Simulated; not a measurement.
# Ta3Ru2: a frozen normal mode, part 2 of 2

The task, for Ta3Ru2: trace the energy along mode 4.

DFT PBEsol, scalar-relativistic, plane waves, PAW. Earlier steps stand in the parts before.

## 7. x = 0.030 Å

The input, input.yaml:

```yaml
crystal:
  lattice:
    - [3.1889496264, 0.0, 0.0]
    - [0.0, 3.1889496264, 0.0]
    - [0.0, 0.0, 15.6359032188]
  atoms:
    - { symbol: Ta, position: [0.0, -0.0070581516, 0.8952061979] }
    - { symbol: Ta, position: [0.0, -0.0070581516, 0.1047938021] }
    - { symbol: Ta, position: [0.0, 0.0030677992, 0.304752422] }
    - { symbol: Ta, position: [0.0, 0.0094074863, 0.5] }
    - { symbol: Ta, position: [0.0, 0.0030677992, 0.695247578] }
    - { symbol: Ta, position: [0.5, 0.4919826664, 0.0] }
    - { symbol: Ru, position: [0.5, 0.4980692825, 0.2087687761] }
    - { symbol: Ru, position: [0.5, 0.507830324, 0.4025919502] }
    - { symbol: Ru, position: [0.5, 0.507830324, 0.5974080498] }
    - { symbol: Ru, position: [0.5, 0.4980692825, 0.7912312239] }
basis:
  ecutwfc: 420
kpoints:
  mp_grid: { grid: [12, 12, 4] }
hamiltonian:
  xc: pbesol
scf:
  occupations: { method: gaussian, width: 0.15 }
output:
  forces: true
  stress: true
  eigenvalues: true
```

Command:

```sh
dft run input.yaml --threads 2 --pin off --max-ram 5120MiB --backend cpu --events-out ev --progress --plain --runs-dir out
```

Output (excerpt; [...] marks lines left out):

```text
Warning: RAYON_NUM_THREADS=2 ignored (pool sized by the plan → 2); use --threads N
[...]
Pseudopotentials: kind: paw
Pseudopotential: Ta, paw, valence charge 13, recommended cutoff 420 eV (normal), Ta.paw
Pseudopotential: Ru, paw, valence charge 16, recommended cutoff 420 eV (normal), Ru.paw
Functional definition: PBEsol
[...]
Crystal: 10 atoms, lattice volume = 159.008 Å³
Basis set: ecut = 420 eV, 3149 PW (Γ), exchange–correlation on 48×48×216 points (8 copies of the dense FFT grid, shifted against one another)
Bands: 86, of which v1, the nominal top of the filled ones, is band 71 counted from 1 (70 counted from 0)
Symmetry: 4 space group operations
Space group: Pmm2 (ITA 25), of the structure as read, at distance tolerance 5.4e-5 Å
k-points: 147 of 576 (time reversal used)
[...]
SCF converged after 8 iterations
Free energy (F): -82107.681552 eV
[...]
E sigma→0 (E₀):  -82107.627741 eV
Entropy (-TS):   -0.107622 eV (-10.762 meV/atom)
Fermi energy:    21.349890 eV
[...]
--- Forces (eV/Å), atoms counted from 1 ---
  atom   1  Ta    -0.00000000     0.03379780     0.00036799
  atom   2  Ta     0.00000000     0.03379780    -0.00036799
  atom   3  Ta    -0.00000000    -0.01467806     0.00891557
  atom   4  Ta    -0.00000000    -0.04496242    -0.00000000
  atom   5  Ta     0.00000000    -0.01467806    -0.00891557
  atom   6  Ta     0.00000000     0.03838898     0.00000000
  atom   7  Ru     0.00000000     0.00518134    -0.01673010
  atom   8  Ru     0.00000000    -0.02101403    -0.00534091
[...]
--- Stress (GPa, compression-positive) ---
       -0.030980      -0.000000      -0.000000
       -0.000000      -0.037442      -0.000000
       -0.000000      -0.000000       0.171693
  P = ⅓ Tr σ = 0.0344 GPa (0.344 kbar)
--- Band table (eV; the first three rows and the last of 147) ---
[...]
```

Wall time 43 s (2 threads of Intel Xeon 6975P-C (Granite Rapids), shared host); peak memory 1.5 GiB.

## 8. x = 0.105 Å

The input, input.yaml:

```yaml
crystal:
  lattice:
    - [3.1889496264, 0.0, 0.0]
    - [0.0, 3.1889496264, 0.0]
    - [0.0, 0.0, 15.6359032188]
  atoms:
    - { symbol: Ta, position: [0.0, -0.0247035308, 0.8952061979] }
    - { symbol: Ta, position: [0.0, -0.0247035308, 0.1047938021] }
    - { symbol: Ta, position: [0.0, 0.010737297, 0.304752422] }
    - { symbol: Ta, position: [0.0, 0.0329262021, 0.5] }
    - { symbol: Ta, position: [0.0, 0.010737297, 0.695247578] }
    - { symbol: Ta, position: [0.5, 0.4719393324, 0.0] }
    - { symbol: Ru, position: [0.5, 0.4932424889, 0.2087687761] }
    - { symbol: Ru, position: [0.5, 0.5274061339, 0.4025919502] }
    - { symbol: Ru, position: [0.5, 0.5274061339, 0.5974080498] }
    - { symbol: Ru, position: [0.5, 0.4932424889, 0.7912312239] }
basis:
  ecutwfc: 420
kpoints:
  mp_grid: { grid: [12, 12, 4] }
hamiltonian:
  xc: pbesol
scf:
  occupations: { method: gaussian, width: 0.15 }
output:
  forces: true
  stress: true
  eigenvalues: true
```

Command:

```sh
dft run input.yaml --threads 2 --pin off --max-ram 5120MiB --backend cpu --events-out ev --progress --plain --runs-dir out
```

Output (excerpt; [...] marks lines left out):

```text
[...]
SCF converged after 8 iterations
Free energy (F): -82107.651871 eV
[...]
E sigma→0 (E₀):  -82107.598051 eV
Entropy (-TS):   -0.107641 eV (-10.764 meV/atom)
Fermi energy:    21.348997 eV
[...]
--- Forces (eV/Å), atoms counted from 1 ---
  atom   1  Ta     0.00000000     0.11917161     0.00271549
  atom   2  Ta     0.00000000     0.11917161    -0.00271549
  atom   3  Ta    -0.00000000    -0.05072074     0.00762706
  atom   4  Ta    -0.00000000    -0.15617260    -0.00000000
  atom   5  Ta     0.00000000    -0.05072074    -0.00762706
  atom   6  Ta     0.00000000     0.13466540     0.00000000
  atom   7  Ru     0.00000000     0.01901474    -0.02578456
  atom   8  Ru     0.00000000    -0.07671096     0.00547047
[...]
--- Stress (GPa, compression-positive) ---
        0.114321      -0.000000      -0.000000
       -0.000000       0.029891      -0.000000
       -0.000000      -0.000000       0.255595
  P = ⅓ Tr σ = 0.1333 GPa (1.333 kbar)
--- Band table (eV; the first three rows and the last of 147) ---
[...]
```

Run time: 44 s. Hardware: 2 threads of Intel Xeon 6975P-C (Granite Rapids), shared host; peak memory 1.5 GiB.

## 9. Point x = 0.075 Å

The input, input.yaml:

```yaml
crystal:
  lattice:
    - [3.1889496264, 0.0, 0.0]
    - [0.0, 3.1889496264, 0.0]
    - [0.0, 0.0, 15.6359032188]
  atoms:
    - { symbol: Ta, position: [0.0, -0.0176453791, 0.8952061979] }
    - { symbol: Ta, position: [0.0, -0.0176453791, 0.1047938021] }
    - { symbol: Ta, position: [0.0, 0.0076694979, 0.304752422] }
    - { symbol: Ta, position: [0.0, 0.0235187158, 0.5] }
    - { symbol: Ta, position: [0.0, 0.0076694979, 0.695247578] }
    - { symbol: Ta, position: [0.5, 0.479956666, 0.0] }
    - { symbol: Ru, position: [0.5, 0.4951732064, 0.2087687761] }
    - { symbol: Ru, position: [0.5, 0.5195758099, 0.4025919502] }
    - { symbol: Ru, position: [0.5, 0.5195758099, 0.5974080498] }
    - { symbol: Ru, position: [0.5, 0.4951732064, 0.7912312239] }
basis:
  ecutwfc: 420
kpoints:
  mp_grid: { grid: [12, 12, 4] }
hamiltonian:
  xc: pbesol
scf:
  occupations: { method: gaussian, width: 0.15 }
output:
  forces: true
  stress: true
  eigenvalues: true
```

Command:

```sh
dft run input.yaml --threads 2 --pin off --max-ram 5120MiB --backend cpu --events-out ev --progress --plain --runs-dir out
```

Output (excerpt; [...] marks lines left out):

```text
Warning: RAYON_NUM_THREADS=2 ignored (pool sized by the plan → 2); use --threads N
[...]
Pseudopotentials: kind: paw
Pseudopotential: Ta, paw, valence charge 13, recommended cutoff 420 eV (normal), Ta.paw
Pseudopotential: Ru, paw, valence charge 16, recommended cutoff 420 eV (normal), Ru.paw
Functional definition: PBEsol
[...]
Crystal: 10 atoms, lattice volume = 159.008 Å³
Basis set: ecut = 420 eV, 3149 PW (Γ), exchange–correlation on 48×48×216 points (8 copies of the dense FFT grid, shifted against one another)
Bands: 86, of which v1, the nominal top of the filled ones, is band 71 counted from 1 (70 counted from 0)
Symmetry: 4 space group operations
Space group: Pmm2 (ITA 25), of the structure as read, at distance tolerance 5.4e-5 Å
k-points: 147 of 576 (time reversal used)
[...]
SCF converged after 8 iterations
Free energy (F): -82107.667734 eV
[...]
E sigma→0 (E₀):  -82107.613923 eV
Entropy (-TS):   -0.107624 eV (-10.762 meV/atom)
Fermi energy:    21.349462 eV
[...]
--- Forces (eV/Å), atoms counted from 1 ---
  atom   1  Ta     0.00000000     0.08479486     0.00144183
  atom   2  Ta     0.00000000     0.08479486    -0.00144183
  atom   3  Ta    -0.00000000    -0.03647714     0.00833672
  atom   4  Ta    -0.00000000    -0.11199734    -0.00000000
  atom   5  Ta     0.00000000    -0.03647714    -0.00833672
  atom   6  Ta     0.00000000     0.09608264     0.00000000
  atom   7  Ru     0.00000000     0.01325315    -0.02099679
  atom   8  Ru    -0.00000000    -0.05361274    -0.00028746
[...]
--- Stress (GPa, compression-positive) ---
        0.036361      -0.000000      -0.000000
       -0.000000      -0.005312      -0.000000
       -0.000000      -0.000000       0.210702
  P = ⅓ Tr σ = 0.0806 GPa (0.806 kbar)
--- Band table (eV; the first three rows and the last of 147) ---
[...]
```

Wall time 41 s (2 threads of Intel Xeon 6975P-C (Granite Rapids), shared host); peak memory 1.5 GiB.

## 10. At x = 0.045 Å

The input, input.yaml:

```yaml
crystal:
  lattice:
    - [3.1889496264, 0.0, 0.0]
    - [0.0, 3.1889496264, 0.0]
    - [0.0, 0.0, 15.6359032188]
  atoms:
    - { symbol: Ta, position: [0.0, -0.0105872275, 0.8952061979] }
    - { symbol: Ta, position: [0.0, -0.0105872275, 0.1047938021] }
    - { symbol: Ta, position: [0.0, 0.0046016987, 0.304752422] }
    - { symbol: Ta, position: [0.0, 0.0141112295, 0.5] }
    - { symbol: Ta, position: [0.0, 0.0046016987, 0.695247578] }
    - { symbol: Ta, position: [0.5, 0.4879739996, 0.0] }
    - { symbol: Ru, position: [0.5, 0.4971039238, 0.2087687761] }
    - { symbol: Ru, position: [0.5, 0.5117454859, 0.4025919502] }
    - { symbol: Ru, position: [0.5, 0.5117454859, 0.5974080498] }
    - { symbol: Ru, position: [0.5, 0.4971039238, 0.7912312239] }
basis:
  ecutwfc: 420
kpoints:
  mp_grid: { grid: [12, 12, 4] }
hamiltonian:
  xc: pbesol
scf:
  occupations: { method: gaussian, width: 0.15 }
output:
  forces: true
  stress: true
  eigenvalues: true
```

Command:

```sh
dft run input.yaml --threads 2 --pin off --max-ram 5120MiB --backend cpu --events-out ev --progress --plain --runs-dir out
```

Output (excerpt; [...] marks lines left out):

```text
Warning: RAYON_NUM_THREADS=2 ignored (pool sized by the plan → 2); use --threads N
[...]
Pseudopotentials: kind: paw
Pseudopotential: Ta, paw, valence charge 13, recommended cutoff 420 eV (normal), Ta.paw
Pseudopotential: Ru, paw, valence charge 16, recommended cutoff 420 eV (normal), Ru.paw
Functional definition: PBEsol
[...]
Crystal: 10 atoms, lattice volume = 159.008 Å³
Basis set: ecut = 420 eV, 3149 PW (Γ), exchange–correlation on 48×48×216 points (8 copies of the dense FFT grid, shifted against one another)
Bands: 86, of which v1, the nominal top of the filled ones, is band 71 counted from 1 (70 counted from 0)
Symmetry: 4 space group operations
Space group: Pmm2 (ITA 25), of the structure as read, at distance tolerance 5.4e-5 Å
k-points: 147 of 576 (time reversal used)
[...]
SCF converged after 8 iterations
Free energy (F): -82107.678267 eV
[...]
E sigma→0 (E₀):  -82107.624457 eV
Entropy (-TS):   -0.107621 eV (-10.762 meV/atom)
Fermi energy:    21.349786 eV
[...]
--- Forces (eV/Å), atoms counted from 1 ---
  atom   1  Ta     0.00000000     0.05074032     0.00062001
  atom   2  Ta     0.00000000     0.05074032    -0.00062001
  atom   3  Ta    -0.00000000    -0.02198591     0.00878131
  atom   4  Ta    -0.00000000    -0.06738426    -0.00000000
  atom   5  Ta     0.00000000    -0.02198591    -0.00878131
  atom   6  Ta     0.00000000     0.05760014     0.00000000
  atom   7  Ru     0.00000000     0.00781546    -0.01775269
  atom   8  Ru    -0.00000000    -0.03167731    -0.00413635
[...]
--- Stress (GPa, compression-positive) ---
       -0.015023      -0.000000      -0.000000
       -0.000000      -0.029674      -0.000000
       -0.000000      -0.000000       0.180957
  P = ⅓ Tr σ = 0.0454 GPa (0.454 kbar)
--- Band table (eV; the first three rows and the last of 147) ---
[...]
```

Wall time 42 s (2 threads of Intel Xeon 6975P-C (Granite Rapids), shared host); peak memory 1.5 GiB.

## 11. Results of the scan

All points in order; energies are free energies above the reference cell:

```
 x (Å)  ΔE (meV/cell)  force along the mode (eV/Å)  pressure (GPa)
-0.120           42.3                        0.709             0.2
-0.060           10.5                        0.351             0.1
 0.000            0.0                        0.000             0.0
 0.030            2.6                       -0.175             0.0
 0.045            5.9                       -0.263             0.0
 0.075           16.4                       -0.440             0.1
 0.090           23.7                       -0.529             0.1
 0.105           32.3                       -0.618             0.1
```

Not run, since symmetry makes them alike: 0.120 repeats -0.120, -0.090 repeats 0.090, 0.060 repeats -0.060, -0.030 repeats 0.030. Energy, pressure and gap are the same there.

## 12. Results

What follows sums up all 2 parts.

| quantity | value |
| --- | --- |
| harmonic wavenumber of the mode | 47 cm⁻¹ |
| the same from the force at an amplitude of 0.030 Å | 48 cm⁻¹ |

The force at the smallest amplitude gives 48 cm⁻¹ against 47 cm⁻¹ from the phonon run, so the curve is close to a parabola there. The undisturbed cell stays the lowest of the sampled points. Spin-orbit coupling is left out for Ta.
